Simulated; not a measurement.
# ZrHg: response to strain, displacements and fields

Aim: for ZrHg, find the equilibrium cell, relax to small forces and stress, compute the phonons at Γ and, if it has a gap, its response to an electric field and compute the elastic constants.

Computed with an electronic-structure code (DFT LDA, scalar-relativistic, plane waves, PAW, unless a step's input says otherwise).

### 1 Starting point

It takes space group P4/mmm (No. 123, tetragonal). Conventional cell: a = 3.147 Å, b = 3.147 Å, c = 4.170 Å, α = 90.00°, β = 90.00°, γ = 90.00°. Zr (site symmetry 4/mmm) has 8 Hg at 3.05 Å and 4 Zr at 3.15 Å as nearest neighbours. Hg (site symmetry 4/mmm) is surrounded by 8 Zr at 3.05 Å and 4 Hg at 3.15 Å.

As a file:

```cif
data_structure
_symmetry_space_group_name_H-M 'P 1'
_symmetry_Int_Tables_number 1
_cell_length_a 3.1470
_cell_length_b 3.1470
_cell_length_c 4.1700
_cell_angle_alpha 90.000
_cell_angle_beta 90.000
_cell_angle_gamma 90.000
_cell_volume 41.30
loop_
_atom_site_label
_atom_site_type_symbol
_atom_site_fract_x
_atom_site_fract_y
_atom_site_fract_z
_atom_site_occupancy
Zr1 Zr 0.50000 0.50000 0.50000 1
Hg1 Hg 0.00000 0.00000 0.00000 1
```

Source of the structure: the Crystallography Open Database.

### 2 Quick check of gap, pressure and forces

Contents of input.yaml:

```yaml
crystal:
  lattice:
    - [3.147, 0.0, 0.0]
    - [0.0, 3.147, 0.0]
    - [0.0, 0.0, 4.17]
  atoms:
    - { symbol: Zr, position: [0.5, 0.5, 0.5] }
    - { symbol: Hg, position: [0.0, 0.0, 0.0] }
basis:
  ecutwfc: 420
kpoints:
  mp_grid: { grid: [6, 6, 4] }
hamiltonian:
  xc: lda
scf:
  occupations: { method: gaussian, width: 0.1 }
output:
  forces: true
  stress: true
  eigenvalues: true
```

Command:

```
$ dft run input.yaml --threads 1 --pin off --max-ram 2560MiB --backend cpu --events-out ev --progress --plain --runs-dir out
```

The log of the run, shortened:

```text
[...]
SCF converged after 6 iterations
Free energy (F): -17600.576635 eV
[...]
E sigma→0 (E₀):  -17600.571768 eV
Entropy (-TS):   -0.009733 eV (-4.866 meV/atom)
Fermi energy:    16.553938 eV
[...]
--- Forces (eV/Å), atoms counted from 1 ---
  atom   1  Zr     0.00000000    -0.00000000    -0.00000000
  atom   2  Hg    -0.00000000     0.00000000     0.00000000
[...]
--- Stress (GPa, compression-positive) ---
       -2.287731       0.000000       0.000000
        0.000000      -2.287731       0.000000
        0.000000       0.000000      -6.039299
  P = ⅓ Tr σ = -3.5383 GPa (-35.383 kbar)
--- Band table (eV; the first three rows and the last of 30) ---
  k-point 0: bands = ["-98.8852", "-47.1715", "-47.1273", "-47.1273", "-32.2075", "-10.3965", "-9.9278", "-9.9278", "7.7331", "8.4205", "8.7192", "9.5590", "9.5590", "10.0169", "15.8161", "16.1055", "18.3018", "19.9318", "19.9318", "20.8796"]
[...]
```

Wall time 1.6 s (1 thread of an Arm CPU, shared host); peak memory 0.3 GiB.

Read-out: pressure -3.5 GPa, largest force 0.00 eV/Å, gap on this mesh none (metal). The gap decides the next run's mesh: 14×14×10 points.

[end of part 1 of 4]
